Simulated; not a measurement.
# Ca2CdS3: from a guess to a relaxed structure, part 2 of 2

The task: take a trial cell of Ca2CdS3 to zero force and stress.

DFT PBE, scalar-relativistic, plane waves, PAW.

## (4) Relaxation on the finer mesh

The end of the coarse run is made exact in the group found at a tolerance of 0.06 Å and reduced to its primitive cell.

File input.yaml:

```yaml
crystal:
  lattice:
    - [6.8080148176, 0.0, 0.0]
    - [-3.4040074088, 5.8959137814, 0.0]
    - [0.0, 0.0, 3.9479233502]
  atoms:
    - { symbol: Ca, position: [0.3333333333, 0.6666666667, 0.5] }
    - { symbol: Ca, position: [0.6666666667, 0.3333333333, 0.5] }
    - { symbol: Cd, position: [0.0, 0.0, 0.5] }
    - { symbol: S, position: [0.5, 0.5, 0.0] }
    - { symbol: S, position: [0.5, 0.0, 0.0] }
    - { symbol: S, position: [0.0, 0.5, 0.0] }
basis:
  ecutwfc: 420
kpoints:
  mp_grid: { grid: [6, 6, 10] }
hamiltonian:
  xc: pbe
scf:
  occupations: { method: gaussian, width: 0.1 }
output:
  forces: true
  stress: true
  eigenvalues: true
  write_density: true
  write_potential: true
  elf: true
  volumetric_format: npy
relax:
  adjacent_minimum: "off"
  f_tol: 0.01
  max_steps: 80
  cell: { stress_tol: 0.05 }
```

On the command line:

```console
$ dft run input.yaml --threads 1 --pin off --max-ram 2048MiB --backend cpu --events-out ev --progress --plain --runs-dir out
```

The log of the run, cut to the lines that bear on the results:

```text
Warning: RAYON_NUM_THREADS=1 ignored (pool sized by the plan → 1); use --threads N
[...]
Pseudopotentials: kind: paw
Pseudopotential: Ca, paw, valence charge 10, recommended cutoff 420 eV (normal), Ca.paw
Pseudopotential: Cd, paw, valence charge 20, recommended cutoff 420 eV (normal), Cd.paw
Pseudopotential: S, paw, valence charge 6, recommended cutoff 420 eV (normal), S.paw
Functional definition: PBE
[...]
Crystal: 6 atoms, lattice volume = 158.468 Å³
Basis set: ecut = 420 eV, 3121 PW (Γ), exchange–correlation on 96×96×54 points (8 copies of the dense FFT grid, shifted against one another)
Bands: 35, of which v1, the nominal top of the filled ones, is band 29 counted from 1 (28 counted from 0)
Symmetry: 24 space group operations
Space group: P6/mmm (ITA 191), of the structure as read, at distance tolerance 5.4e-5 Å
k-points: 42 of 360
[...]
  P = ⅓ Tr σ = 0.0119 GPa (0.119 kbar)
--- Band table (eV; the first three rows and the last of 42) ---
[...]
--- Relaxed structure (3 steps of the walk, 3 accepted, 1 SCFs on fresh bases) ---
  F+E_penalty+E_count = -14600.03276964 eV   max|allowed force component| = 7.710e-19 eV/Å   (the final SCF, on the basis selected at the relaxed cell)
  cell:  # Å, volume = 162.4629 Å³
    - [6.974189096587554, 5.168996693833518e-33, 0.0]
    - [-3.487094548293777, 6.0398249284412655, 1.1366068718005627e-33]
    - [0.0, 7.6107571710798985e-34, 3.8568810465986094]
  atoms:
    - { symbol: Ca, position: [0.3333333333333333, 0.6666666666666667, 0.49999999999999994] }
    - { symbol: Ca, position: [0.6666666666666667, 0.33333333333333326, 0.49999999999999994] }
    - { symbol: Cd, position: [4.838809107787461e-35, 9.073751074788054e-37, 0.49999999999999994] }
    - { symbol: S, position: [0.5, 0.49999999999999994, -2.1382117680737565e-50] }
    - { symbol: S, position: [0.5, -4.536875537394102e-36, -1.055249305840946e-83] }
    - { symbol: S, position: [-2.7755575615628914e-17, 0.49999999999999994, -2.1382117680737565e-50] }
```

It took 72 s on 1 thread of Arm Neoverse V1, shared host; peak memory 0.51 GiB.

Step by step:

| step | energy from step 1 (eV/cell) | largest force component (eV/Å) | pressure (GPa) | volume (Å³) |
| --- | --- | --- | --- | --- |
| 1 | 0.0000 | 0.0000 | 0.29 | 158.47 |
| 2 | -0.0233 | 0.0000 | 0.33 | 160.00 |
| 3 | -0.0285 | 0.0000 | 0.01 | 162.46 |
| 4 | -0.0288 | 0.0000 | 0.01 | 162.46 |

Step 1 is the start. Step 4 repeats the geometry before it on a plane-wave basis chosen anew for that cell, so its energy need not be comparable with the rows above.

|  | before | after | change |
| --- | --- | --- | --- |
| a (Å) | 6.808 | 6.974 | +2.4 % |
| b (Å) | 6.808 | 6.974 | +2.4 % |
| c (Å) | 3.948 | 3.857 | -2.3 % |
| volume (Å³/atom) | 26.41 | 27.08 | +2.5 % |
| shortest distance (Å) | 2.785 | 2.788 | +0.1 % |
| space group (0.01 Å) | P6/mmm | P6/mmm | same |

The run keeps the 24 symmetry operations of the start, so it could not have lowered the symmetry.

Density in a lattice plane of the grid's cell (edges 6.97 and 6.97 Å, at 0.500 of the third edge), which holds Ca and Cd.

Ten even steps from '0' (0.02 e/Å³) to '9' (26.66 e/Å³):
```
520000000000000000000036
100000000000000000000012
000000000000000000000000
000000000000000000000000
000000001110000000000000
000000012210000000000000
000000122100000000000000
000000111000000000000000
000000000000000000000000
000000000000000000000000
000000000000000000000000
000000000000000011100000
000000000000000122100000
000000000000001221000000
000000000000001110000000
000000000000000000000000
000000000000000000000000
121000000000000000000000
563000000000000000000002
962000000000000000000026
```
Columns run along the first of these edges and rows up along the second, over one cell in 24 and 20 even steps from the bottom left corner. Atoms in the plane (fractional): Ca at (0.33, 0.67), Ca at (0.67, 0.33), Cd at (0.00, 0.00).

ELF in the same plane.

Values, 12 rows by 12 columns:
```
0.52 0.27 0.19 0.05 0.04 0.04 0.04 0.04 0.05 0.19 0.27 0.52
0.22 0.19 0.06 0.01 0.13 0.34 0.12 0.01 0.06 0.19 0.22 0.27
0.12 0.05 0.01 0.48 0.84 0.85 0.47 0.01 0.05 0.12 0.19 0.19
0.06 0.04 0.13 0.84 0.76 0.85 0.16 0.04 0.06 0.05 0.06 0.05
0.08 0.04 0.34 0.85 0.85 0.35 0.04 0.08 0.04 0.01 0.01 0.04
0.09 0.04 0.12 0.47 0.16 0.04 0.08 0.04 0.16 0.47 0.12 0.04
0.08 0.04 0.01 0.01 0.04 0.08 0.04 0.35 0.85 0.85 0.34 0.04
0.06 0.05 0.06 0.05 0.06 0.04 0.16 0.85 0.76 0.84 0.13 0.04
0.12 0.19 0.19 0.12 0.05 0.01 0.47 0.85 0.84 0.48 0.01 0.05
0.22 0.27 0.22 0.19 0.06 0.01 0.12 0.34 0.13 0.01 0.06 0.19
0.52 0.52 0.27 0.19 0.05 0.04 0.04 0.04 0.04 0.05 0.19 0.27
0.93 0.52 0.22 0.12 0.06 0.08 0.09 0.08 0.06 0.12 0.22 0.52
```
Columns run along the first of these edges and rows up along the second, over one cell in 12 and 12 even steps from the bottom left corner. Atoms in the plane (fractional): Ca at (0.33, 0.67), Ca at (0.67, 0.33), Cd at (0.00, 0.00).

Both are smooth fields of the valence electrons: close to the nuclei they are not physical.

The highest ELF values outside the cores: 0.89 in the shell around S, 0.9 Å from S; 0.89 beside S, off the lines to its neighbours, 1.0 Å from S.

## (5) Changed: accuracy medium, ecutwfc left out

File input.yaml:

```yaml
crystal:
  lattice:
    - [6.9741890966, 0.0, 0.0]
    - [-3.4870945483, 6.0398249284, 0.0]
    - [0.0, 0.0, 3.8568810466]
  atoms:
    - { symbol: Ca, position: [0.3333333333, 0.6666666667, 0.5] }
    - { symbol: Ca, position: [0.6666666667, 0.3333333333, 0.5] }
    - { symbol: Cd, position: [0.0, 0.0, 0.5] }
    - { symbol: S, position: [0.5, 0.5, 0.0] }
    - { symbol: S, position: [0.5, 0.0, 0.0] }
    - { symbol: S, position: [0.0, 0.5, 0.0] }
kpoints:
  mp_grid: { grid: [6, 6, 10] }
hamiltonian:
  xc: pbe
scf:
  occupations: { method: gaussian, width: 0.1 }
output:
  forces: true
  eigenvalues: true
  stress: true
accuracy: medium
```

On the command line:

```console
$ dft run input.yaml --threads 1 --pin off --max-ram 2048MiB --backend cpu --events-out ev --progress --plain --runs-dir out
```

The log of the run, cut to the lines that bear on the results:

```text
Warning: RAYON_NUM_THREADS=1 ignored (pool sized by the plan → 1); use --threads N
[...]
[... 5 set-up lines as earlier in the session ...]
[...]
Crystal: 6 atoms, lattice volume = 162.463 Å³
Basis set: ecut = 420 eV, 3211 PW (Γ), exchange–correlation on 96×96×54 points (8 copies of the dense FFT grid, shifted against one another)
Bands: 35, of which v1, the nominal top of the filled ones, is band 29 counted from 1 (28 counted from 0)
[... 1 set-up line as earlier in the session ...]
Space group: P6/mmm (ITA 191), of the structure as read, at distance tolerance 5.5e-5 Å
k-points: 42 of 360
[...]
SCF iter   8: F=-14600.032770 eV  HF=-14600.032770 eV  |F-HF|=2.03e-8  |Δ(HF+E_count)|=   1.54e-7  Δρ=4.71e-6  dr2=7.29e-8  ethr=1.72e-10  ⟨swp⟩=10.6  Hψ=6612  notcnv=0
[...]
SCF converged after 8 iterations
Free energy (F): -14600.032770 eV
[...]
E sigma→0 (E₀):  -14600.010058 eV
Entropy (-TS):   -0.045424 eV (-7.571 meV/atom)
Fermi energy:    4.976939 eV
[...]
--- Forces (eV/Å), atoms counted from 1 ---
  atom   1  Ca     0.00000000    -0.00000000    -0.00000000
  atom   2  Ca     0.00000000     0.00000000     0.00000000
  atom   3  Cd     0.00000000     0.00000000     0.00000000
  atom   4  S     -0.00000000     0.00000000     0.00000000
  atom   5  S     -0.00000000    -0.00000000     0.00000000
  atom   6  S     -0.00000000     0.00000000     0.00000000
[...]
--- Stress (GPa, compression-positive) ---
        0.007747       0.000000      -0.000000
        0.000000       0.007747       0.000000
       -0.000000       0.000000       0.020227
  P = ⅓ Tr σ = 0.0119 GPa (0.119 kbar)
--- Band table (eV; the first three rows and the last of 42) ---
[...]
```

Wall time 17 s (1 thread of Arm Neoverse V1, shared host); peak memory 0.48 GiB.

```
    run     ending  energy change  pressure (GPa)  gap (eV)  force (eV/Å)  cycles  time
 step 4  converged              0             0.0      0.00          0.00       -  72 s
variant  converged   0.0 meV/atom             0.0      0.00          0.00       8  17 s
```

The changed input (accuracy level) leaves the energy the same to the digits printed.

## (6) Summary of results

This closing draws on all 2 parts. Changes of volume or cell count from the first structure of part 1.

```
                              quantity                                                                       value
symmetry at the end (tolerance 0.05 Å)                                                space group P6/mmm (No. 191)
                     conventional cell  a = 6.974 Å, b = 6.974 Å, c = 3.857 Å, α = 90.00°, β = 90.00°, γ = 120.00°
                                volume                                                               27.08 Å³/atom
              energy over the elements                                                               -0.94 eV/atom
                       gap on the mesh                                                                none (metal)
```

**Reading.** The space group P6/mmm (No. 191) is kept, and the volume per atom grows by 14.8 % from the first guess. A negative formation energy is needed for stability but isn't enough; other structures and compounds were not set against it here. No finished test with a distortion of lower symmetry is shown, so the end may be a saddle point. The final runs have no spin polarisation, so no magnetic state was tried and one may lie lower.
